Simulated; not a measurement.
# ClH3MoO4: a spread of methods and bases, part 2 of 2

Gaussian basis; the settings change from run to run.

**7. PBE0-DH/def2-SVP**

Options: atoms shaken by 0.08 Å, relativity set to scalar.

Contents of in.yaml:

```yaml
crystal:
  periodic: [false, false, false]
  atoms:
    - {symbol: O, position_ang: [0.415521, -1.016669, 1.372844]}
    - {symbol: Mo, position_ang: [0.041968, -0.167548, 0.143037]}
    - {symbol: O, position_ang: [1.750244, 0.184784, -0.498405]}
    - {symbol: O, position_ang: [-0.973560, -1.438479, -0.717083]}
    - {symbol: O, position_ang: [-0.652002, 1.081651, 1.112797]}
    - {symbol: Cl, position_ang: [-0.592036, 1.234368, -1.884230]}
    - {symbol: H, position_ang: [2.521527, -0.081352, 0.075278]}
    - {symbol: H, position_ang: [-1.473005, -1.188906, -1.687849]}
    - {symbol: H, position_ang: [-0.776468, 1.220653, 2.151927]}
basis:
  gaussian: {orbitals: def2-SVP}
hamiltonian: {xc: {name: PBE0-DH}, pseudopotentials: {relativity: scalar}}
output: {forces: true}
```

On the command line:

```sh
dft run in.yaml --threads 4 --pin off --events-out ev --progress --plain --max-ram 11315MiB
```

The program printed, shortened:

```text
Functional definition: PBE0-DH
  name "PBE0-DH"
  cite "Brémond & Adamo, J. Chem. Phys. 135, 024106 (2011) doi:10.1063/1.3604569"
  cite "Perdew, Burke & Ernzerhof, Phys. Rev. Lett. 77, 3865 (1996) doi:10.1103/PhysRevLett.77.3865"
[...]
1155 factors; integrals over basis functions are off by at most 1.5e-3 eV
[...]
mean field -22624.66564731 eV, -831.4411269896 hartree, gradient 5.6e-6 eV, S^2 0.000000; 0 other end points of the search recorded, 0 dependent functions left out
9 core orbitals not correlated: weight in the atoms' cores, before any rotation towards them, 1.000 or more for the frozen orbitals, at most 0.000 for the correlated occupied ones
reference -22624.66568375 eV, -831.4411283288 hartree; 24, 24 occupied and 87, 87 virtual orbitals, 1155 factors
second order -46.35071326 eV of doubles, -0.00000000 eV of singles
[...]
Total energy: -22630.45952291 eV, -831.6540479906 hartree
Relativity: scalar
Atom 0 at     0.415521    -1.016669     1.372844 Å, force     2.752851    -6.146632     7.633953 eV/Å
Atom 1 at     0.041968    -0.167548     0.143037 Å, force    -0.651065     3.024111   -10.656707 eV/Å
Atom 2 at     1.750244     0.184784    -0.498405 Å, force     1.513283    -0.550481     1.239488 eV/Å
Atom 3 at    -0.973560    -1.438479    -0.717083 Å, force    -2.499318     0.336014    -3.927121 eV/Å
Atom 4 at    -0.652002     1.081651     1.112797 Å, force    -2.673947     4.325991     5.851182 eV/Å
Atom 5 at    -0.592036     1.234368    -1.884230 Å, force    -0.146483    -0.229965     0.245223 eV/Å
Atom 6 at     2.521527    -0.081352     0.075278 Å, force    -1.163085     0.399833    -0.973942 eV/Å
Atom 7 at    -1.473005    -1.188906    -1.687849 Å, force     2.401494    -0.595601     4.246758 eV/Å
Atom 8 at    -0.776468     1.220653     2.151927 Å, force     0.466270    -0.563271    -3.658834 eV/Å
Dipole moment:     0.199061    -0.361064     1.060659 e Å
```

Run time: 3.7 s. Hardware: 4 threads of Intel Xeon 6975P-C, shared host.

Largest force 11.097 eV/Å, dipole 5.47 D.

**8. PBE-QIDH/def2-TZVP**

This run has charge +1, multiplicity 2, atoms shaken by 0.08 Å, high accuracy.

Contents of in.yaml:

```yaml
crystal:
  periodic: [false, false, false]
  atoms:
    - {symbol: O, position_ang: [0.405269, -1.016228, 1.247796]}
    - {symbol: Mo, position_ang: [0.035947, -0.076697, -0.007443]}
    - {symbol: O, position_ang: [1.895457, 0.250294, -0.537885]}
    - {symbol: O, position_ang: [-1.036250, -1.337568, -0.753313]}
    - {symbol: O, position_ang: [-0.733430, 1.261520, 1.177932]}
    - {symbol: Cl, position_ang: [-0.502058, 1.228056, -1.964735]}
    - {symbol: H, position_ang: [2.412185, -0.104110, -0.064726]}
    - {symbol: H, position_ang: [-1.223801, -1.150674, -1.644417]}
    - {symbol: H, position_ang: [-0.666460, 1.104690, 2.222584]}
basis:
  gaussian: {orbitals: def2-TZVP}
total_charge: 1
magnetization: {spin_polarized: true, initial_magnetization: 1}
hamiltonian: {xc: {name: PBE-QIDH}}
accuracy: high
output: {forces: true}
```

Launched as before.

The program printed, shortened:

```text
Functional definition: PBE-QIDH
  name "PBE-QIDH"
  cite "Brémond, Sancho-García, Pérez-Jiménez & Adamo, J. Chem. Phys. 141, 031101 (2014) doi:10.1063/1.4890314"
  cite "Perdew, Burke & Ernzerhof, Phys. Rev. Lett. 77, 3865 (1996) doi:10.1103/PhysRevLett.77.3865"
[...]
3940 factors; integrals over basis functions are off by at most 2.5e-8 eV
[...]
mean field -22575.13959575 eV, -829.6210781645 hartree, gradient 8.3e-8 eV, S^2 0.758486; 8 other end points of the search recorded, 0 dependent functions left out
9 core orbitals not correlated: weight in the atoms' cores, before any rotation towards them, 1.000 or more for the frozen orbitals, at most 0.000 for the correlated occupied ones
reference -22575.13959768 eV, -829.6210782357 hartree; 24, 23 occupied and 186, 187 virtual orbitals, 3940 factors
second order -52.14862849 eV of doubles, -0.00000000 eV of singles
[...]
Total energy: -22592.52247385 eV, -830.2598871521 hartree
Atom 0 at     0.405269    -1.016228     1.247796 Å, force     0.907441    -1.850625     1.900601 eV/Å
Atom 1 at     0.035947    -0.076697    -0.007443 Å, force     2.476286     2.213306     3.836275 eV/Å
Atom 2 at     1.895457     0.250294    -0.537885 Å, force   -14.742408     7.608209   -10.330735 eV/Å
Atom 3 at    -1.036250    -1.337568    -0.753313 Å, force    -0.125745    -0.305382     0.879138 eV/Å
Atom 4 at    -0.733430     1.261520     1.177932 Å, force     0.975170    -1.777803     1.018241 eV/Å
Atom 5 at    -0.502058     1.228056    -1.964735 Å, force    -0.402244     1.693983    -2.067634 eV/Å
Atom 6 at     2.412185    -0.104110    -0.064726 Å, force    12.058796    -7.847928    10.501038 eV/Å
Atom 7 at    -1.223801    -1.150674    -1.644417 Å, force    -0.865204    -0.212652    -2.210033 eV/Å
Atom 8 at    -0.666460     1.104690     2.222584 Å, force    -0.282092     0.478892    -3.526891 eV/Å
Dipole moment:    -0.118231     0.095582    -0.210343 e Å
```

Wall time 1.8 min (4 threads of Intel Xeon 6975P-C, shared host); peak memory 2 GiB.

Largest force 19.543 eV/Å, ⟨S²⟩ 0.758.

**9. HSE06/def2-TZVPD**

Options: D3(BJ) with three-body dispersion.

Contents of in.yaml:

```yaml
crystal:
  periodic: [false, false, false]
  atoms:
    - {symbol: O, position_ang: [0.439150, -1.077768, 1.358186]}
    - {symbol: Mo, position_ang: [0.026312, -0.089610, 0.076786]}
    - {symbol: O, position_ang: [1.767150, 0.250775, -0.483829]}
    - {symbol: O, position_ang: [-0.977373, -1.430283, -0.741557]}
    - {symbol: O, position_ang: [-0.812936, 1.220233, 1.097281]}
    - {symbol: Cl, position_ang: [-0.654241, 1.224068, -1.836123]}
    - {symbol: H, position_ang: [2.486437, -0.137241, 0.026929]}
    - {symbol: H, position_ang: [-1.364877, -1.111758, -1.568881]}
    - {symbol: H, position_ang: [-0.821122, 1.105183, 2.054107]}
basis:
  gaussian: {orbitals: def2-TZVPD}
hamiltonian: {xc: {name: HSE06}, dispersion: d3bjatm}
output: {forces: true}
```

Same command.

The program printed, shortened:

```text
Functional definition: HSE06
  name "HSE06"
  cite "Heyd, Scuseria & Ernzerhof, J. Chem. Phys. 118, 8207 (2003) doi:10.1063/1.1564060"
  cite "Krukau, Vydrov, Izmaylov & Scuseria, J. Chem. Phys. 125, 224106 (2006) doi:10.1063/1.2404663"
  cite "Heyd & Scuseria, J. Chem. Phys. 120, 7274 (2004) doi:10.1063/1.1668634"
  cite "Ernzerhof & Perdew, J. Chem. Phys. 109, 3313 (1998) doi:10.1063/1.476928"
  cite "Perdew, Burke & Ernzerhof, Phys. Rev. Lett. 77, 3865 (1996) doi:10.1103/PhysRevLett.77.3865"
  parent pbe
[...]
  # The whole range is PBE's own exchange, as in plane waves. The composition of these papers is wPBEh.
[...]
1575 factors; their error is unknown
148 factors; integrals over basis functions are off by at most 3.0e-6 eV
[...]
Total energy: -22610.95374097 eV, -830.9372237257 hartree
Atom 0 at     0.439150    -1.077768     1.358186 Å, force     0.002444    -0.015661     0.013113 eV/Å
Atom 1 at     0.026312    -0.089610     0.076786 Å, force     0.004792    -0.026080     0.024671 eV/Å
Atom 2 at     1.767150     0.250775    -0.483829 Å, force     0.033195     0.037986    -0.049843 eV/Å
Atom 3 at    -0.977373    -1.430283    -0.741557 Å, force    -0.013098    -0.065297     0.019201 eV/Å
Atom 4 at    -0.812936     1.220233     1.097281 Å, force    -0.031849     0.061830    -0.009998 eV/Å
Atom 5 at    -0.654241     1.224068    -1.836123 Å, force    -0.009546     0.030110    -0.034395 eV/Å
Atom 6 at     2.486437    -0.137241     0.026929 Å, force     0.012400    -0.022556     0.028202 eV/Å
Atom 7 at    -1.364877    -1.111758    -1.568881 Å, force    -0.005852     0.020330    -0.022040 eV/Å
Atom 8 at    -0.821122     1.105183     2.054107 Å, force     0.007514    -0.020662     0.031089 eV/Å
Dipole moment:     0.269795    -0.228914     0.578205 e Å
```

It took 4.8 s on 4 threads of Intel Xeon 6975P-C, shared host; peak memory 1 GiB.

Largest force 0.071 eV/Å, dipole 3.26 D.

**10. wB97M-V/def2-mTZVP**

Changes to in.yaml since step 9:

```diff
@@ -13,4 +13,4 @@
 basis:
-  gaussian: {orbitals: def2-TZVPD}
-hamiltonian: {xc: {name: HSE06}, dispersion: d3bjatm}
+  gaussian: {orbitals: def2-mTZVP}
+hamiltonian: {xc: {name: wB97M-V}}
 output: {forces: true}
```

The command is unchanged.

The program printed, shortened:

```text
Functional definition: wB97M-V
  name "wB97M-V"
  cite "Mardirossian & Head-Gordon, J. Chem. Phys. 144, 214110 (2016) doi:10.1063/1.4952647"
  cite "Becke, J. Chem. Phys. 107, 8554 (1997) doi:10.1063/1.475007"
  cite "Vydrov & Van Voorhis, J. Chem. Phys. 133, 244103 (2010) doi:10.1063/1.3521275"
  # Of w^i u^j: cxij and so on, Table III.
[...]
  gx(w, u) = 1 - cx + cx01*u + cx10*w
  gss(w, u) = css00 + css04*u^4 + css10*w + css20*w^2 + css43*w^4*u^3
  gos(w, u) = cos00 + cos10*w + (cos20 + cos21*u)*w^2 + (cos60 + cos61*u)*w^6
[...]
      + integral(e_c_pw_mod_opposite_spin*gos(b97_w_opposite, b97_u_opposite)) + vv10(b, c)
1291 factors; their error is unknown
434 factors; integrals over basis functions are off by at most 1.2e-5 eV
[...]
Total energy: -22617.17571176 eV, -831.1658769350 hartree
Atom 0 at     0.439150    -1.077768     1.358186 Å, force     0.070800    -0.190747     0.231993 eV/Å
Atom 1 at     0.026312    -0.089610     0.076786 Å, force     0.092724    -0.204101     0.277702 eV/Å
Atom 2 at     1.767150     0.250775    -0.483829 Å, force     0.312160     0.225454    -0.329680 eV/Å
Atom 3 at    -0.977373    -1.430283    -0.741557 Å, force    -0.184017    -0.382832    -0.065635 eV/Å
Atom 4 at    -0.812936     1.220233     1.097281 Å, force    -0.253976     0.437318     0.017434 eV/Å
Atom 5 at    -0.654241     1.224068    -1.836123 Å, force    -0.113653     0.246816    -0.336933 eV/Å
Atom 6 at     2.486437    -0.137241     0.026929 Å, force     0.156556    -0.108492     0.141615 eV/Å
Atom 7 at    -1.364877    -1.111758    -1.568881 Å, force    -0.091249     0.030057    -0.167324 eV/Å
Atom 8 at    -0.821122     1.105183     2.054107 Å, force     0.010655    -0.053472     0.230829 eV/Å
Dipole moment:     0.286962    -0.289136     0.643023 e Å
```

It took 5.5 s on 4 threads of Intel Xeon 6975P-C, shared host; peak memory 0.65 GiB.

Largest force 0.507 eV/Å, dipole 3.66 D.

**11. All runs side by side**

| level | charge | multiplicity | geometry | functions | energy (eV) | time |
| --- | --- | --- | --- | --- | --- | --- |
| rPW86-PBE/def2-mTZVP | 1 | 2 | relaxed | 160 | -22642.660 | 49 s |
| BHLYP/ANO-RCC-VTZP | 0 | 1 | shaken | 264 | -130966.439 | 6.5 s |
| SPW92/def2-TZVPD | 0 | 3 | relaxed | 273 | -22520.082 | 35 s |
| PBE/def2-TZVPP | 0 | 1 | scaled | 264 | -22611.886 | 9 s |
| SPW92/def2-TZVPD | 0 | 1 | relaxed | 273 | -22523.895 | 1.9 s |
| PBE0-DH/def2-SVP | 0 | 1 | shaken | 120 | -22630.460 | 3.7 s |
| PBE-QIDH/def2-TZVP | 1 | 2 | shaken | 219 | -22592.522 | 1.8 min |
| HSE06/def2-TZVPD | 0 | 1 | relaxed | 273 | -22610.954 | 4.8 s |
| wB97M-V/def2-mTZVP | 0 | 1 | relaxed | 160 | -22617.176 | 5.5 s |

**12. Summary of results**

The summary covers parts 1 to 2.

| quantity | value |
| --- | --- |
| runs | 9 |
| quickest | SPW92/def2-TZVPD, 1.9 s |
| slowest | PBE-QIDH/def2-TZVP, 1.8 min |
| spread of total energies, same state and geometry | 93.3 eV |
| dipole, same state and geometry | 2.99 to 3.66 D |

PBE-QIDH/def2-TZVP took 56 times as long as SPW92/def2-TZVPD. The jobs differ in tasks and options as well as level. The totals spread over 93 eV; they can't be compared across methods or bases. At the PBE0-D4/def2-TZVP geometry and in the same state, the sound runs without point charges leave forces up to 1.15 eV/Å (SPW92/def2-TZVPD), against 11.1 eV/Å where the atoms were moved. At that geometry and state the dipole changes by 22 % between the lowest and highest value.
